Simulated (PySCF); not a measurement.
# GaH⁺: changing the method, part 3 of 3

PySCF 2.14.0; each run moves one setting of the base script, with the edits that it forces.

## 7. Tpssh (UKS)

Variant 5 changes functional: none (Hartree–Fock) → tpssh; SCF type: UHF → UKS; step after the SCF: none → analyze.

File input.py:

```python
from pyscf import gto, dft

mol = gto.M(
    atom='Ga 0 0 0; H 0 0 1.544',
    basis='crenbl',
    ecp={'Ga': 'crenbl'},
    charge=1,
    spin=1,
    verbose=4,
)
mf = dft.UKS(mol, xc='tpssh')
mf.kernel()
mf.mulliken_pop()
mf.dip_moment()
print('orbital energies (hartree):', [e[max(0, n-3):n+3].round(4) for e, n in zip(mf.mo_energy, mol.nelec)])
```

Started as:

```bash
$ OMP_NUM_THREADS=1 python input.py
```

Log:

```text
[... 20 set-up lines left out, the same as in an earlier log ...]
******** <class 'pyscf.dft.uks.UKS'> ********
method = UKS
[... 13 set-up lines left out, the same as in an earlier log ...]
XC library pyscf.dft.libxc version 7.0.0
    S. Lehtola, C. Steigemann, M. J.T. Oliveira, and M. A.L. Marques.,  SoftwareX 7, 1–5 (2018)
XC functionals = tpssh
    V. N. Staroverov, G. E. Scuseria, J. Tao, and J. P. Perdew.,  J. Chem. Phys. 119, 12129 (2003)
radial grids:
    Treutler-Ahlrichs [JCP 102, 346 (1995); DOI:10.1063/1.469408] (M4) radial grids
[... 1 set-up line left out, the same as in an earlier log ...]
becke partition: Becke, JCP 88, 2547 (1988); DOI:10.1063/1.454033
pruning grids: <function nwchem_prune>
grids dens level: 3
symmetrized grids: False
atomic radii adjust function: <function treutler_atomic_radii_adjust>
small_rho_cutoff = 0
[... 1 set-up line left out, the same as in an earlier log ...]
tot grids = 30712
init E= -78.1029512962507
[... the frontier-level lines of each cycle are left out ...]

cycle= 1 E= -80.0352712967239  delta_E= -1.93  |g|= 0.257  |ddm|= 1.24
cycle= 2 E= -80.0458178825335  delta_E= -0.0105  |g|= 0.232  |ddm|= 0.388
cycle= 3 E= -80.0532858470593  delta_E= -0.00747  |g|= 0.0107  |ddm|= 0.0617
cycle= 4 E= -80.0534028231131  delta_E= -0.000117  |g|= 0.0048  |ddm|= 0.0225
cycle= 5 E= -80.0534247582729  delta_E= -2.19e-05  |g|= 0.00232  |ddm|= 0.0118
cycle= 6 E= -80.0534301199174  delta_E= -5.36e-06  |g|= 0.000603  |ddm|= 0.00442
cycle= 7 E= -80.0534307062433  delta_E= -5.86e-07  |g|= 8.42e-05  |ddm|= 0.00192
cycle= 8 E= -80.053430724638  delta_E= -1.84e-08  |g|= 2.56e-05  |ddm|= 0.000406
cycle= 9 E= -80.0534307252503  delta_E= -6.12e-10  |g|= 6.89e-07  |ddm|= 6.49e-05
Extra cycle  E= -80.0534307252504  delta_E= -1.42e-13  |g|= 5.23e-07  |ddm|= 1.49e-06
converged SCF energy = -80.0534307252504  <S^2> = 0.75855572  2S+1 = 2.0085375
 ** Mulliken pop       alpha | beta **
pop of  0 Ga 4s       -0.11966 | -0.08601
pop of  0 Ga 5s        0.71832 | 0.53552
pop of  0 Ga 6s        0.33614 | 0.21255
pop of  0 Ga 4px      -0.00000 | -0.00000
pop of  0 Ga 4py      -0.00000 | -0.00000
pop of  0 Ga 4pz      -0.00426 | -0.00078
pop of  0 Ga 5px       0.00001 | 0.00004
pop of  0 Ga 5py       0.00001 | 0.00004
pop of  0 Ga 5pz       0.32529 | 0.06098
pop of  0 Ga 6px      -0.00000 | -0.00000
pop of  0 Ga 6py      -0.00000 | -0.00000
pop of  0 Ga 6pz       0.04794 | -0.00020
pop of  0 Ga 3dxy      0.01815 | 0.01820
pop of  0 Ga 3dyz      0.01816 | 0.01825
pop of  0 Ga 3dz^2     0.01810 | 0.01807
pop of  0 Ga 3dxz      0.01816 | 0.01825
pop of  0 Ga 3dx2-y2    0.01815 | 0.01820
pop of  0 Ga 4dxy      0.19893 | 0.19943
pop of  0 Ga 4dyz      0.19908 | 0.19985
pop of  0 Ga 4dz^2     0.19826 | 0.19793
pop of  0 Ga 4dxz      0.19908 | 0.19985
pop of  0 Ga 4dx2-y2    0.19893 | 0.19943
pop of  0 Ga 5dxy      0.47935 | 0.48064
pop of  0 Ga 5dyz      0.47944 | 0.48133
pop of  0 Ga 5dz^2     0.47758 | 0.47724
pop of  0 Ga 5dxz      0.47944 | 0.48133
pop of  0 Ga 5dx2-y2    0.47935 | 0.48064
pop of  0 Ga 6dxy      0.30357 | 0.30173
pop of  0 Ga 6dyz      0.30331 | 0.30053
pop of  0 Ga 6dz^2     0.30217 | 0.30000
pop of  0 Ga 6dxz      0.30331 | 0.30053
pop of  0 Ga 6dx2-y2    0.30357 | 0.30173
pop of  1 H 1s        0.00411 | 0.00156
pop of  1 H 2s        0.07251 | 0.02798
pop of  1 H 3s        0.41235 | 0.16322
pop of  1 H 4s        0.21115 | 0.09194
In total             7.00000 | 6.00000
 ** Mulliken atomic charges   ( Nelec_alpha | Nelec_beta ) **
charge of  0Ga =      0.98481  (     6.29989      5.71530 )
charge of  1H =      0.01519  (     0.70011      0.28470 )

WARN: System has nonzero charge 1; the dipole moment is origin-dependent.
Location of origin: [0. 0. 0.]

Dipole moment(X, Y, Z, Debye): -0.00000,  0.00000,  0.16820
orbital energies (hartree): [array([-1.1819, -0.6939, -0.5064, -0.3144, -0.3144, -0.1572]), array([-1.1784, -1.1784, -0.6473, -0.404 , -0.2941, -0.2941])]
```

It took 2.2 s on 1 thread of Intel Xeon Platinum 8488C, shared host.

Result: E(SCF) = -80.053431 Eh, 9 cycles, ⟨S²⟩ = 0.759.

## 8. Wb97x-v (UKS)

Variant 6 changes functional: none (Hartree–Fock) → wb97x-v; SCF type: UHF → UKS; step after the SCF: none → analyze.

File input.py:

```python
from pyscf import gto, dft

mol = gto.M(
    atom='Ga 0 0 0; H 0 0 1.544',
    basis='crenbl',
    ecp={'Ga': 'crenbl'},
    charge=1,
    spin=1,
    verbose=4,
)
mf = dft.UKS(mol, xc='wb97x-v')
mf.kernel()
mf.mulliken_pop()
mf.dip_moment()
print('orbital energies (hartree):', [e[max(0, n-3):n+3].round(4) for e, n in zip(mf.mo_energy, mol.nelec)])
```

Started as:

```bash
$ OMP_NUM_THREADS=1 python input.py
```

Log:

```text
[... 37 set-up lines left out, the same as in an earlier log ...]
XC functionals = wb97x-v
    N. Mardirossian and M. Head-Gordon.,  Phys. Chem. Chem. Phys. 16, 9904-9924 (2014)
[... 8 set-up lines left out, the same as in an earlier log ...]
** Following is NLC and NLC Grids **
NLC functional = wb97x-v
[... 12 set-up lines left out, the same as in an earlier log ...]
init E= -77.9926481958643
[... the frontier-level lines of each cycle are left out ...]

cycle= 1 E= -80.0077615589563  delta_E= -2.02  |g|= 0.245  |ddm|= 1.25
cycle= 2 E= -80.0255271324976  delta_E= -0.0178  |g|= 0.163  |ddm|= 0.348
cycle= 3 E= -80.029229218517  delta_E= -0.0037  |g|= 0.0203  |ddm|= 0.067
cycle= 4 E= -80.0296108439134  delta_E= -0.000382  |g|= 0.00469  |ddm|= 0.05
cycle= 5 E= -80.0296447867066  delta_E= -3.39e-05  |g|= 0.00109  |ddm|= 0.0149
cycle= 6 E= -80.0296480953825  delta_E= -3.31e-06  |g|= 0.000383  |ddm|= 0.00437
cycle= 7 E= -80.02964868186  delta_E= -5.86e-07  |g|= 0.000135  |ddm|= 0.00185
cycle= 8 E= -80.029648756474  delta_E= -7.46e-08  |g|= 2.41e-05  |ddm|= 0.00079
cycle= 9 E= -80.0296487578864  delta_E= -1.41e-09  |g|= 4.98e-06  |ddm|= 0.000119
cycle= 10 E= -80.0296487579196  delta_E= -3.32e-11  |g|= 5.81e-07  |ddm|= 1.88e-05
Extra cycle  E= -80.0296487579201  delta_E= -4.69e-13  |g|= 1.9e-07  |ddm|= 1.71e-06
converged SCF energy = -80.0296487579201  <S^2> = 0.75937234  2S+1 = 2.0093505
 ** Mulliken pop       alpha | beta **
pop of  0 Ga 4s       -0.11656 | -0.08243
pop of  0 Ga 5s        0.69515 | 0.50968
pop of  0 Ga 6s        0.34446 | 0.21835
pop of  0 Ga 4px      -0.00000 | -0.00000
pop of  0 Ga 4py      -0.00000 | -0.00000
pop of  0 Ga 4pz      -0.00440 | -0.00086
pop of  0 Ga 5px       0.00001 | 0.00003
pop of  0 Ga 5py       0.00001 | 0.00003
pop of  0 Ga 5pz       0.33719 | 0.06773
pop of  0 Ga 6px      -0.00000 | -0.00000
pop of  0 Ga 6py      -0.00000 | -0.00000
pop of  0 Ga 6pz       0.05232 | 0.00275
pop of  0 Ga 3dxy      0.01811 | 0.01815
pop of  0 Ga 3dyz      0.01811 | 0.01818
pop of  0 Ga 3dz^2     0.01803 | 0.01800
pop of  0 Ga 3dxz      0.01811 | 0.01818
pop of  0 Ga 3dx2-y2    0.01811 | 0.01815
pop of  0 Ga 4dxy      0.19998 | 0.20035
pop of  0 Ga 4dyz      0.20010 | 0.20073
pop of  0 Ga 4dz^2     0.19911 | 0.19876
pop of  0 Ga 4dxz      0.20010 | 0.20073
pop of  0 Ga 4dx2-y2    0.19998 | 0.20035
pop of  0 Ga 5dxy      0.47959 | 0.48057
pop of  0 Ga 5dyz      0.47950 | 0.48105
pop of  0 Ga 5dz^2     0.47730 | 0.47697
pop of  0 Ga 5dxz      0.47950 | 0.48105
pop of  0 Ga 5dx2-y2    0.47959 | 0.48057
pop of  0 Ga 6dxy      0.30232 | 0.30093
pop of  0 Ga 6dyz      0.30228 | 0.30002
pop of  0 Ga 6dz^2     0.30184 | 0.29990
pop of  0 Ga 6dxz      0.30228 | 0.30002
pop of  0 Ga 6dx2-y2    0.30232 | 0.30093
pop of  1 H 1s        0.00415 | 0.00166
pop of  1 H 2s        0.07357 | 0.02917
pop of  1 H 3s        0.38885 | 0.16522
pop of  1 H 4s        0.22898 | 0.09510
In total             7.00000 | 6.00000
 ** Mulliken atomic charges   ( Nelec_alpha | Nelec_beta ) **
charge of  0Ga =      0.98670  (     6.30445      5.70885 )
charge of  1H =      0.01330  (     0.69555      0.29115 )

WARN: System has nonzero charge 1; the dipole moment is origin-dependent.
Location of origin: [0. 0. 0.]

Dipole moment(X, Y, Z, Debye):  0.00000,  0.00000,  0.13938
orbital energies (hartree): [array([-1.3375, -0.8125, -0.6029, -0.2251, -0.2251, -0.075 ]), array([-1.3348, -1.3348, -0.7612, -0.3112, -0.213 , -0.213 ])]
```

It took 39 s on 1 thread of Intel Xeon Platinum 8488C, shared host; peak memory 0.19 GiB.

Result: E(SCF) = -80.029649 Eh, 10 cycles, ⟨S²⟩ = 0.759.

## 9. Side by side

What follows sums up all 3 parts.

| run | E(SCF) (hartree) | from base (eV) | cycles | gap, α spin (eV) | after the SCF |
| --- | --- | --- | --- | --- | --- |
| base | -77.819940 | 0 | 11 | 11.73 | n/a |
| CCSD(T) | -77.819940 | 0.0000 | 11 | 11.73 | CCSD(T) correlation -8.201 eV |
| TDA | -77.819940 | 0.0000 | 11 | 11.73 | lowest root found 4.39 eV |
| NEVPT2 (ROHF) | -77.813775 | +0.1678 | 9 | n/a | NEVPT2 correlation -8.466 eV (from the SCF energy, the CASSCF gain included) |
| population analysis | -77.819940 | 0.0000 | 11 | 11.73 | n/a |
| tpssh (UKS) | -80.053431 | not comparable | 9 | 5.22 | n/a |
| wb97x-v (UKS) | -80.029649 | not comparable | 10 | 10.28 | n/a |

Wall time on 1 thread of Intel Xeon Platinum 8488C, shared host, start-up included: base 0.66 s; CCSD(T) 1.9 s; TDA 1 s; NEVPT2 (ROHF) 0.86 s; population analysis 0.56 s; tpssh (UKS) 2.2 s; wb97x-v (UKS) 39 s.

**Reading.** A lower total energy from another functional means nothing by itself. The dearest run is “wb97x-v (UKS)”, at 39 s against 0.66 s.
